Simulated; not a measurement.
Relaxation of a periodic cell of 55 atoms, Ta$_{16}$NO$_{38}$ (host Ta2O5, host structure C2/c, dopant N, one O atom removed), cell charge -1, to a largest force component of 0.03 eV/Å in at most 60 steps.

The calculation used an electronic-structure code, DFT PBE, scalar-relativistic, plane waves, PAW. Settings: PAW set soft_1, cutoff 420 eV, k mesh 2x2x1, fermi-dirac smearing 0.02 eV, no spin polarisation.

```xyz
55
Lattice="-1.3619 4.8537 5.3572 -1.3619 -4.8537 5.3572 14.1472 0.0000 -5.3572" Properties=species:S:1:pos:R:3
Ta 7.865 -1.216 1.390
Ta 4.299 -1.191 1.254
Ta 3.550 1.232 3.995
Ta 7.133 1.230 4.058
O 5.329 1.951 4.061
O 3.627 0.226 5.270
O 7.163 0.222 2.724
O 7.809 -0.222 0.048
N 4.265 -0.266 2.594
O 9.730 -0.361 1.911
O 2.339 -0.342 0.797
O 1.719 0.278 3.465
O 9.047 0.331 4.554
Ta 7.771 3.626 1.440
Ta 2.869 -1.237 6.646
Ta 3.631 -3.678 3.955
Ta 8.442 1.269 -1.282
O 6.066 2.921 1.294
O 5.429 -2.910 4.004
O 4.923 0.290 -0.088
O 8.478 0.277 -2.590
O 6.426 -0.246 5.429
O 2.951 -0.320 7.987
O 11.075 -0.321 -3.494
O 1.003 -0.340 6.130
O 0.291 0.312 8.820
O 10.494 0.329 -0.751
Ta 0.075 1.237 6.700
Ta 10.609 1.194 1.257
Ta 11.336 -1.212 -1.388
Ta 0.809 -1.261 4.056
O -1.696 0.453 6.686
O -1.043 -0.522 4.015
O 11.355 -2.173 -0.005
O 0.697 -2.170 2.718
O 0.017 2.194 5.423
O 10.689 2.197 2.578
O 3.334 -2.761 1.839
O 8.817 2.077 0.762
O 8.107 2.787 3.463
O 2.668 -2.108 4.530
Ta 1.379 1.191 1.444
Ta 10.644 -3.629 1.240
Ta 9.996 -1.158 3.937
Ta 0.676 3.700 4.052
O -0.285 0.538 1.393
O -2.380 -0.443 9.364
O 11.416 2.665 -0.036
O 0.752 2.660 2.690
O 0.055 -2.668 5.414
O 10.723 -2.695 2.568
O 3.295 2.074 1.853
O 8.759 -2.764 0.728
O 8.098 -2.118 3.396
O 2.676 2.750 4.594
```

Question: Where does it end, and by what steps?

Answer: It converged. Limits of this set-up: no spin, though dangling bonds at a vacancy may carry it, a small cell, in which the defect meets its images, a typed lattice constant that wasn't relaxed here, charged cell in a uniform background, uncorrected. After 16 steps the energy has fallen by 14.365 eV; O6 moved furthest, 0.31 Å. The start is strongly strained (largest force component 11 eV/Å).

```tsv
step	energy less start (eV)	largest force component (eV/Å)	accepted
0	0.0000	11.426	yes
1	-11.9483	2.944	yes
2	-13.7478	1.746	yes
3	-14.2092	0.856	yes
4	-13.9024	1.152	no
5	-14.3491	0.180	yes
6	-14.3563	0.101	yes
7	-14.3561	0.090	no
8	-14.3563	0.101	yes
9	-14.3561	0.090	no
10	-14.3596	0.083	yes
11	-14.3628	0.052	yes
12	-14.3385	0.400	no
13	-14.3642	0.061	yes
14	-14.3643	0.059	yes
15	-14.3640	0.074	no
16	-14.3647	0.014	yes
```

```xyz
55
Lattice="-1.3619 4.8537 5.3572 -1.3619 -4.8537 5.3572 14.1472 0.0000 -5.3572" Properties=species:S:1:pos:R:3
Ta 7.636 -1.267 1.377
Ta 4.418 -1.274 1.309
Ta 3.654 1.143 3.898
Ta 7.132 1.242 4.089
O 5.385 2.007 4.048
O 3.600 0.297 5.567
O 7.152 0.272 2.496
O 7.791 -0.286 -0.156
N 4.349 -0.336 2.869
O 9.698 -0.302 2.022
O 2.448 -0.332 0.671
O 1.748 0.351 3.365
O 8.963 0.374 4.671
Ta 7.804 3.607 1.397
Ta 2.916 -1.223 6.628
Ta 3.586 -3.620 3.946
Ta 8.508 1.249 -1.288
O 6.045 2.868 1.326
O 5.370 -2.909 4.002
O 4.978 0.250 0.150
O 8.471 0.266 -2.858
O 6.453 -0.282 5.180
O 2.921 -0.297 8.218
O 10.996 -0.343 -3.374
O 1.079 -0.363 6.040
O 0.409 0.366 8.713
O 10.318 0.354 -0.705
Ta 0.085 1.206 6.771
Ta 10.682 1.195 1.245
Ta 11.358 -1.187 -1.436
Ta 0.742 -1.187 4.093
O -1.696 0.480 6.689
O -1.032 -0.445 4.016
O 11.318 -2.134 0.153
O 0.756 -2.136 2.506
O 0.049 2.135 5.187
O 10.688 2.190 2.818
O 3.302 -2.822 1.968
O 8.818 2.071 0.669
O 8.152 2.779 3.348
O 2.569 -2.077 4.672
Ta 1.448 1.168 1.392
Ta 10.662 -3.655 1.248
Ta 10.036 -1.144 3.894
Ta 0.838 3.614 4.101
O -0.363 0.481 1.339
O -2.359 -0.488 9.402
O 11.316 2.710 0.110
O 0.740 2.706 2.498
O 0.043 -2.695 5.183
O 10.641 -2.697 2.826
O 3.256 2.073 1.978
O 8.760 -2.772 0.689
O 8.096 -2.071 3.301
O 2.569 2.770 4.631
```

Whether the end is a true minimum wasn't checked by a vibrational analysis.

The run took 3.7 min on 4 threads of Arm Neoverse V2 (shared host), peak memory 3.2 GiB.
